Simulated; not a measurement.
# InH₃+ (doublet): trial inputs and their diagnosis at angle H3–In1–H4 = 101.6°

2 inputs are run for InH₃+ (doublet) as typed; the log has to tell whether the result can be used and what must change.

Computed with an electronic-structure code, Gaussian basis. Level: the settings change from run to run.

## 1. The geometry

The geometry derives from a PBE0/def2-TZVP stationary point (not a proven minimum). One angle is set to the value named; bond lengths are kept. No spin-orbit coupling is included. Elements past krypton take def2 core potentials.

4 atoms, charge 1, spin multiplicity 2.

Atoms are counted from 1 here; the program's logs count them from 0.

Bond lengths: In1–H3 1.669 Å, In1–H4 1.668 Å. Angles: H3–In1–H4 101.6°.

## 2. Input 1

Contents of in.yaml:

```yaml
crystal:
  periodic: [false, false, false]
  atoms:
    - {symbol: In, position_ang: [0.000000, -0.002084, 0.000072]}
    - {symbol: H, position_ang: [0.000000, 2.349755, -0.068916]}
    - {symbol: H, position_ang: [0.000000, -1.093413, -1.262039]}
    - {symbol: H, position_ang: [0.000000, -1.018899, 1.322793]}
basis:
  gaussian: {orbitals: def2-mTZVP, fitting: {mean_field: def2-universal-jkfit}}
total_charge: 1
magnetization: {spin_polarized: false, initial_magnetization: 1}
hamiltonian: {xc: r2scan}
correlation: {method: fic_mrcisd_q, electrons: all, active_space: {window: {electrons: 3, orbitals: 3}}}
```

The run is started by

```console
dft run in.yaml --threads 1 --pin off --events-out ev --progress --plain --max-ram 2393MiB
```

Standard output:

```text
Error: invalid value for `correlation.active_space`: it starts from restricted Hartree–Fock orbitals; set hamiltonian.xc: hf without magnetization.spin_polarized
```

Run time: 0.03 s. Hardware: 1 thread of Arm Neoverse V2, shared host.

**Diagnosis.** The run was refused. An active space is asked on a functional's orbitals. To mend it, start from Hartree-Fock.

## 3. Input 2

Contents of in.yaml:

```yaml
crystal:
  periodic: [false, false, false]
  atoms:
    - {symbol: In, position_ang: [0.300000, 2.399755, -0.068916]}
    - {symbol: H, position_ang: [0.000000, 2.349755, -0.068916]}
    - {symbol: H, position_ang: [0.000000, -1.093413, -1.262039]}
    - {symbol: H, position_ang: [0.000000, -1.018899, 1.322793]}
basis:
  gaussian: {orbitals: def2-SVP}
total_charge: 1
magnetization: {spin_polarized: false, initial_magnetization: 1}
correlation: {method: fic_mrcisd_q, electrons: outside_noble_gas, active_space: {window: {electrons: 5, orbitals: 5}, states: [{multiplicity: 2, weights: [1, 1, 1]}], root: 0}}
scf: {lower_state_search: off}
```

The command is unchanged.

Standard output:

```text
Functional definition: HF
  name "HF"
  cite "Fock, Z. Phys. 61, 126 (1930) doi:10.1007/BF01340294"
  parent pbe
  exchange = exact_x
  correlation = 0
these checks for a lower state are left out or cut short: stability, starts, cluster_reference, orbital_swaps, neighbouring_geometries, increment
808 factors; integrals over basis functions are off by at most 2.2e-7 eV
mean field evaluation 1: about -4742.8166 eV, gradient 1.7e1 eV
mean field evaluation 2: about -4742.8526 eV, gradient 1.7e1 eV
mean field evaluation 4: about -4745.7448 eV, gradient 6.6e0 eV
mean field evaluation 8: about -4746.3748 eV, gradient 5.4e-1 eV
a density is far from that of the atoms, so the factors are made again for it
855 factors; integrals over basis functions are off by at most 2.1e-7 eV
mean field evaluation 16: about -4746.3799 eV, gradient 9.5e-6 eV
mean field -4746.37987002 eV, -174.4262430112 hartree, gradient 9.5e-6 eV, S^2 0.750000; 1 other end points of the search recorded, 0 dependent functions left out
reference -4746.37987002 eV, -174.4262430112 hartree; 12, 11 occupied and 29, 30 virtual orbitals, 855 factors
state -4750.24818159 eV, -174.5684008397 hartree
state -4750.06387646 eV, -174.5616277508 hartree
state -4749.59223256 eV, -174.5442951574 hartree
contracted CI cycle   1: correlation 0.00000000 eV, 0.0000000000 hartree, residual 5.50e0 eV
contracted CI cycle   2: correlation -0.79542212 eV, -0.0292312236 hartree, residual 1.36e0 eV
contracted CI cycle   3: correlation -0.83977782 eV, -0.0308612656 hartree, residual 3.97e-1 eV
contracted CI cycle   4: correlation -0.84294489 eV, -0.0309776533 hartree, residual 1.29e-1 eV
contracted CI cycle   5: correlation -0.84323943 eV, -0.0309884775 hartree, residual 3.21e-2 eV
contracted CI cycle   6: correlation -0.84327121 eV, -0.0309896453 hartree, residual 1.34e-2 eV
contracted CI cycle   7: correlation -0.84327724 eV, -0.0309898670 hartree, residual 7.56e-3 eV
contracted CI cycle   8: correlation -0.84327827 eV, -0.0309899049 hartree, residual 2.99e-3 eV
contracted CI cycle   9: correlation -0.84327852 eV, -0.0309899141 hartree, residual 1.81e-3 eV
contracted CI cycle  10: correlation -0.84327872 eV, -0.0309899215 hartree, residual 2.27e-3 eV
contracted CI cycle  11: correlation -0.84327883 eV, -0.0309899256 hartree, residual 9.98e-4 eV
state -4750.24818159 eV, -174.5684008397 hartree; corrected -4751.11855140 eV, -174.6003863400 hartree
contracted CI cycle   1: correlation 0.00000000 eV, 0.0000000000 hartree, residual 5.48e0 eV
contracted CI cycle   2: correlation -0.79625179 eV, -0.0292617136 hartree, residual 1.35e0 eV
contracted CI cycle   3: correlation -0.84074280 eV, -0.0308967282 hartree, residual 4.00e-1 eV
contracted CI cycle   4: correlation -0.84391879 eV, -0.0310134436 hartree, residual 1.32e-1 eV
contracted CI cycle   5: correlation -0.84420569 eV, -0.0310239868 hartree, residual 3.26e-2 eV
contracted CI cycle   6: correlation -0.84423759 eV, -0.0310251591 hartree, residual 1.36e-2 eV
contracted CI cycle   7: correlation -0.84424360 eV, -0.0310253800 hartree, residual 7.61e-3 eV
contracted CI cycle   8: correlation -0.84424451 eV, -0.0310254133 hartree, residual 2.28e-3 eV
contracted CI cycle   9: correlation -0.84424461 eV, -0.0310254172 hartree, residual 7.39e-4 eV
state -4750.06387646 eV, -174.5616277508 hartree; corrected -4750.93534034 eV, -174.5936534577 hartree
contracted CI cycle   1: correlation 0.00000000 eV, 0.0000000000 hartree, residual 5.42e0 eV
contracted CI cycle   2: correlation -0.84474517 eV, -0.0310438125 hartree, residual 1.32e0 eV
contracted CI cycle   3: correlation -0.89020915 eV, -0.0327145829 hartree, residual 3.89e-1 eV
contracted CI cycle   4: correlation -0.89387170 eV, -0.0328491791 hartree, residual 1.29e-1 eV
contracted CI cycle   5: correlation -0.89444667 eV, -0.0328703090 hartree, residual 5.78e-2 eV
contracted CI cycle   6: correlation -0.89478219 eV, -0.0328826390 hartree, residual 7.56e-2 eV
contracted CI cycle   7: correlation -0.89505210 eV, -0.0328925579 hartree, residual 4.96e-2 eV
contracted CI cycle   8: correlation -0.89509917 eV, -0.0328942879 hartree, residual 1.41e-2 eV
contracted CI cycle   9: correlation -0.89510315 eV, -0.0328944341 hartree, residual 4.24e-3 eV
contracted CI cycle  10: correlation -0.89510345 eV, -0.0328944451 hartree, residual 1.08e-3 eV
contracted CI cycle  11: correlation -0.89510347 eV, -0.0328944458 hartree, residual 2.40e-4 eV
state -4749.59223256 eV, -174.5442951574 hartree; corrected -4750.52137671 eV, -174.5784405752 hartree
Total energy: -4751.11855140 eV, -174.6003863400 hartree
Checks for a lower state left out: stability, starts, cluster_reference, orbital_swaps, neighbouring_geometries, increment
```

Run time: 1.6 s. Hardware: 1 thread of Arm Neoverse V2, shared host.

What is wrong: The run converged, which proves nothing about the input. One atom lies on top of another. The shortest distance is 0.30 Å, against 1.67 Å in the geometry of step 1. Its energy belongs to another geometry. Cure: restore its position.

## 4. Summary

```csv
input,level,ended,cause,time
1,"MRCISD+Q(3,3)/def2-mTZVP",refused,an active space is asked on a functional's orbitals,0.03 s
2,"MRCISD+Q(5,5)/def2-SVP",converged,one atom lies on top of another,1.6 s
```

1 refused, 1 converged. The input that converges on a wrong geometry or spin is the dangerous one: no error points at it, so geometry and ⟨S²⟩ have to be checked.
